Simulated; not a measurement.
**CH3F3SZr: single points with varied inputs**

Aim: run CH3F3SZr under a spread of inputs, and see what each costs and gives.

Method: the settings change from run to run; program: unnamed code, Gaussian basis.

## Step 1: The geometry

The geometry comes from an earlier relaxation with PBE0-D4 in a triple-zeta def2 set; it is a stationary point, not always the lowest conformer. Zr takes a core potential in def2 sets; no spin-orbit term is included.

SMILES `C[S][Zr]([F])([F])[F]`, 9 atoms, charge 0, spin multiplicity 1.

Atoms are counted from 1 here; the program's logs count them from 0.

Bond lengths: C1–S2 1.829 Å, C1–H7 1.088 Å, C1–H8 1.088 Å, C1–H9 1.098 Å, S2–Zr3 2.410 Å, Zr3–F4 1.900 Å, Zr3–F5 1.893 Å, Zr3–F6 1.900 Å. Angles: S2–C1–H7 108.9°, S2–C1–H8 108.8°, S2–C1–H9 114.3°, H7–C1–H8 110.4°, H7–C1–H9 107.3°, H8–C1–H9 107.2°, C1–S2–Zr3 88.9°, S2–Zr3–F4 108.4°, S2–Zr3–F5 109.4°, S2–Zr3–F6 108.5°, F4–Zr3–F5 111.3°, F4–Zr3–F6 107.9°, F5–Zr3–F6 111.3°.

## Step 2: r2SCANh/def2-TZVP

This run has a grid of angular degree 23, relativity set to none, high accuracy.

The input, in.yaml:

```yaml
crystal:
  periodic: [false, false, false]
  atoms:
    - {symbol: C, position_ang: [0.153873, -1.305603, 0.784699]}
    - {symbol: S, position_ang: [1.421194, -0.648194, -0.357984]}
    - {symbol: Zr, position_ang: [-0.021413, 1.228785, -0.807105]}
    - {symbol: F, position_ang: [-1.669265, 0.570188, -1.487049]}
    - {symbol: F, position_ang: [0.819384, 2.386644, -2.046813]}
    - {symbol: F, position_ang: [-0.379475, 2.118330, 0.833645]}
    - {symbol: H, position_ang: [-0.166539, -2.283441, 0.429793]}
    - {symbol: H, position_ang: [0.586738, -1.387123, 1.780074]}
    - {symbol: H, position_ang: [-0.744497, -0.679586, 0.870750]}
basis:
  gaussian: {orbitals: def2-TZVP, final_grid: {core_spheres: 8, valence_spheres: 7, degree: 23}}
hamiltonian: {xc: {name: r2SCANh}, pseudopotentials: {relativity: none}}
accuracy: high
```

On the command line:

```console
$ dft run in.yaml --threads 4 --pin off --events-out ev --progress --plain --max-ram 11315MiB
```

Output:

```text
Functional definition: r2SCANh
  name "r2SCANh"
  cite "Bursch, Neugebauer, Ehlert & Grimme, J. Chem. Phys. 156, 134105 (2022) doi:10.1063/5.0086040"
  cite "Furness, Kaplan, Ning, Perdew & Sun, J. Phys. Chem. Lett. 11, 8208 (2020) doi:10.1021/acs.jpclett.0c02405"
  cite "Furness, Kaplan, Ning, Perdew & Sun, J. Phys. Chem. Lett. 11, 9248 (2020) doi:10.1021/acs.jpclett.0c03077"
  parent r2scan
  parameter a = 0.1
  parameter k0 = 0.174
  parameter k1 = 0.065
  parameter a1 = 4.9479
  exchange = (1 - a)*r2scan_x(k0 = k0, k1 = k1, a1 = a1) + a*exact_x
  correlation = r2scan_c
3863 factors; integrals over basis functions are off by at most 2.0e-8 eV
mean field evaluation 1: about -21349.9878 eV, gradient 7.8e1 eV
mean field evaluation 2: about -21304.6316 eV, gradient 1.9e2 eV
mean field evaluation 4: about -21359.9671 eV, gradient 1.0e1 eV
mean field evaluation 8: about -21360.2523 eV, gradient 9.1e-1 eV
mean field evaluation 16: about -21360.2542 eV, gradient 1.9e-4 eV
mean field -21360.25418525 eV, -784.9748628076 hartree, gradient 7.3e-8 eV, S^2 0.000000; 0 other end points of the search recorded, 0 dependent functions left out
reference -21360.25418733 eV, -784.9748628839 hartree; 32, 32 occupied and 187, 187 virtual orbitals, 3863 factors
Total energy: -21360.25418733 eV, -784.9748628839 hartree
```

It took 8.5 s on 4 threads of Arm Neoverse V2, shared host; peak memory 1.3 GiB.

## Step 3: B2PLYP/def2-mTZVP

Set apart from the defaults: atoms shaken by 0.08 Å.

The input, in.yaml:

```yaml
crystal:
  periodic: [false, false, false]
  atoms:
    - {symbol: C, position_ang: [0.274843, -1.161918, 0.847987]}
    - {symbol: S, position_ang: [1.285492, -0.623412, -0.458161]}
    - {symbol: Zr, position_ang: [0.165677, 1.136280, -0.912272]}
    - {symbol: F, position_ang: [-1.643853, 0.644409, -1.503619]}
    - {symbol: F, position_ang: [0.723772, 2.310601, -2.119339]}
    - {symbol: F, position_ang: [-0.308248, 2.103016, 0.709341]}
    - {symbol: H, position_ang: [-0.137191, -2.284295, 0.389734]}
    - {symbol: H, position_ang: [0.576120, -1.424182, 1.687147]}
    - {symbol: H, position_ang: [-0.475326, -0.661179, 0.916248]}
basis:
  gaussian: {orbitals: def2-mTZVP}
hamiltonian: {xc: {name: B2PLYP}}
```

The command is unchanged.

Output (excerpt; [...] marks lines left out):

```text
Functional definition: B2PLYP
  name "B2PLYP"
  cite "Grimme, J. Chem. Phys. 124, 034108 (2006) doi:10.1063/1.2148954"
  cite "Becke, Phys. Rev. A 38, 3098 (1988) doi:10.1103/PhysRevA.38.3098"
  cite "Lee, Yang & Parr, Phys. Rev. B 37, 785 (1988) doi:10.1103/PhysRevB.37.785"
[...]
1303 factors; integrals over basis functions are off by at most 8.8e-4 eV
[...]
mean field -21336.54800941 eV, -784.1036769140 hartree, gradient 9.3e-6 eV, S^2 0.000000; 0 other end points of the search recorded, 0 dependent functions left out
9 core orbitals not correlated: weight in the atoms' cores, before any rotation towards them, 1.000 or more for the frozen orbitals, at most 0.000 for the correlated occupied ones
reference -21336.54819696 eV, -784.1036838065 hartree; 23, 23 occupied and 108, 108 virtual orbitals, 1303 factors
second order -37.85322746 eV of doubles, -0.00000000 eV of singles
Total energy: -21346.76856838 eV, -784.4792755284 hartree
```

Run time: 3.2 s. Hardware: 4 threads of Arm Neoverse V2, shared host.

## Step 4: wPBEh/def2-SVPD

Options: unrestricted orbitals.

The input, in.yaml:

```yaml
crystal:
  periodic: [false, false, false]
  atoms:
    - {symbol: C, position_ang: [0.153873, -1.305603, 0.784699]}
    - {symbol: S, position_ang: [1.421194, -0.648194, -0.357984]}
    - {symbol: Zr, position_ang: [-0.021413, 1.228785, -0.807105]}
    - {symbol: F, position_ang: [-1.669265, 0.570188, -1.487049]}
    - {symbol: F, position_ang: [0.819384, 2.386644, -2.046813]}
    - {symbol: F, position_ang: [-0.379475, 2.118330, 0.833645]}
    - {symbol: H, position_ang: [-0.166539, -2.283441, 0.429793]}
    - {symbol: H, position_ang: [0.586738, -1.387123, 1.780074]}
    - {symbol: H, position_ang: [-0.744497, -0.679586, 0.870750]}
basis:
  gaussian: {orbitals: def2-SVPD}
magnetization: {spin_polarized: true, initial_magnetization: 0}
hamiltonian: {xc: {name: wPBEh}}
output: {forces: true}
```

Same command.

Output (excerpt; [...] marks lines left out):

```text
Functional definition: wPBEh
  name "wPBEh"
  cite "Heyd, Scuseria & Ernzerhof, J. Chem. Phys. 118, 8207 (2003) doi:10.1063/1.1564060"
  cite "Krukau, Vydrov, Izmaylov & Scuseria, J. Chem. Phys. 125, 224106 (2006) doi:10.1063/1.2404663"
  cite "Heyd & Scuseria, J. Chem. Phys. 120, 7274 (2004) doi:10.1063/1.1668634"
  cite "Ernzerhof & Perdew, J. Chem. Phys. 109, 3313 (1998) doi:10.1063/1.476928"
  cite "Perdew, Burke & Ernzerhof, Phys. Rev. Lett. 77, 3865 (1996) doi:10.1103/PhysRevLett.77.3865"
  parent pbe
[...]
1547 factors; their error is unknown
169 factors; integrals over basis functions are off by at most 5.5e-7 eV
[...]
mean field -21338.88459515 eV, -784.1895448563 hartree, gradient 2.0e-5 eV, S^2 0.000000; 0 other end points of the search recorded, 0 dependent functions left out
[...]
reference -21338.88465930 eV, -784.1895472137 hartree; 32, 32 occupied and 142, 142 virtual orbitals, 1547 factors
Total energy: -21338.88465930 eV, -784.1895472137 hartree
Atom 0 at     0.153873    -1.305603     0.784699 Å, force     0.104168     0.038531    -0.082424 eV/Å
Atom 1 at     1.421194    -0.648194    -0.357984 Å, force     0.193275    -0.009932    -0.100773 eV/Å
Atom 2 at    -0.021413     1.228785    -0.807105 Å, force     0.159798    -0.176235     0.027433 eV/Å
Atom 3 at    -1.669265     0.570188    -1.487049 Å, force    -0.321631    -0.126394    -0.124317 eV/Å
Atom 4 at     0.819384     2.386644    -2.046813 Å, force     0.170452     0.234770    -0.251278 eV/Å
Atom 5 at    -0.379475     2.118330     0.833645 Å, force    -0.075690     0.168037     0.318104 eV/Å
Atom 6 at    -0.166539    -2.283441     0.429793 Å, force    -0.104812    -0.243698    -0.075834 eV/Å
Atom 7 at     0.586738    -1.387123     1.780074 Å, force     0.083456    -0.019854     0.262582 eV/Å
Atom 8 at    -0.744497    -0.679586     0.870750 Å, force    -0.209015     0.134775     0.026508 eV/Å
Dipole moment:    -0.070885    -0.291489     0.234009 e Å
```

Wall time 7.5 s (4 threads of Arm Neoverse V2, shared host); peak memory 0.75 GiB.

Largest force 0.384 eV/Å, dipole 1.83 D, ⟨S²⟩ 0.000.

## Step 5: B2PLYP/STO-3G

Options: atoms shaken by 0.03 Å, high accuracy.

The input, in.yaml:

```yaml
crystal:
  periodic: [false, false, false]
  atoms:
    - {symbol: C, position_ang: [0.164485, -1.308888, 0.749504]}
    - {symbol: S, position_ang: [1.432806, -0.641583, -0.381097]}
    - {symbol: Zr, position_ang: [-0.044615, 1.215367, -0.812715]}
    - {symbol: F, position_ang: [-1.632041, 0.571672, -1.505504]}
    - {symbol: F, position_ang: [0.819523, 2.412726, -2.088225]}
    - {symbol: F, position_ang: [-0.377700, 2.091713, 0.882565]}
    - {symbol: H, position_ang: [-0.163496, -2.282328, 0.452622]}
    - {symbol: H, position_ang: [0.537992, -1.379888, 1.716991]}
    - {symbol: H, position_ang: [-0.743748, -0.686298, 0.876075]}
basis:
  gaussian: {orbitals: STO-3G}
hamiltonian: {xc: {name: B2PLYP}}
accuracy: high
output: {forces: true}
```

The command is unchanged.

Output (excerpt; [...] marks lines left out):

```text
Functional definition: B2PLYP
  name "B2PLYP"
  cite "Grimme, J. Chem. Phys. 124, 034108 (2006) doi:10.1063/1.2148954"
  cite "Becke, Phys. Rev. A 38, 3098 (1988) doi:10.1103/PhysRevA.38.3098"
  cite "Lee, Yang & Parr, Phys. Rev. B 37, 785 (1988) doi:10.1103/PhysRevB.37.785"
[...]
1259 factors; integrals over basis functions are off by at most 6.6e-9 eV
[...]
mean field -115175.87990374 eV, -4232.6355174472 hartree, gradient 2.6e-8 eV, S^2 0.000000; 0 other end points of the search recorded, 0 dependent functions left out
23 core orbitals not correlated: weight in the atoms' cores, before any rotation towards them, 1.000 or more for the frozen orbitals, at most 0.000 for the correlated occupied ones
reference -115175.87992588 eV, -4232.6355182608 hartree; 23, 23 occupied and 13, 13 virtual orbitals, 1259 factors
second order -10.93296775 eV of doubles, -0.00000000 eV of singles
[...]
Total energy: -115178.83182718 eV, -4232.7439986325 hartree
Atom 0 at     0.164485    -1.308888     0.749504 Å, force    -1.072144     1.351613    -1.497714 eV/Å
Atom 1 at     1.432806    -0.641583    -0.381097 Å, force    -0.195235     0.613550    -0.430504 eV/Å
Atom 2 at    -0.044615     1.215367    -0.812715 Å, force     2.532483     2.384687     0.567299 eV/Å
Atom 3 at    -1.632041     0.571672    -1.505504 Å, force    -1.128339    -0.385626    -0.452827 eV/Å
Atom 4 at     0.819523     2.412726    -2.088225 Å, force    -1.208837    -1.531049     1.674948 eV/Å
Atom 5 at    -0.377700     2.091713     0.882565 Å, force     0.228709    -0.798505    -1.739711 eV/Å
Atom 6 at    -0.163496    -2.282328     0.452622 Å, force    -0.436782    -1.249367    -0.522679 eV/Å
Atom 7 at     0.537992    -1.379888     1.716991 Å, force     1.319097    -0.339727     2.723424 eV/Å
Atom 8 at    -0.743748    -0.686298     0.876075 Å, force    -0.038952    -0.045577    -0.322237 eV/Å
Dipole moment:    -0.212442     0.002359     0.047553 e Å
```

Wall time 8 s (4 threads of Arm Neoverse V2, shared host).

Largest force 3.524 eV/Å, dipole 1.05 D.

(Continued in part 2 of 2.)
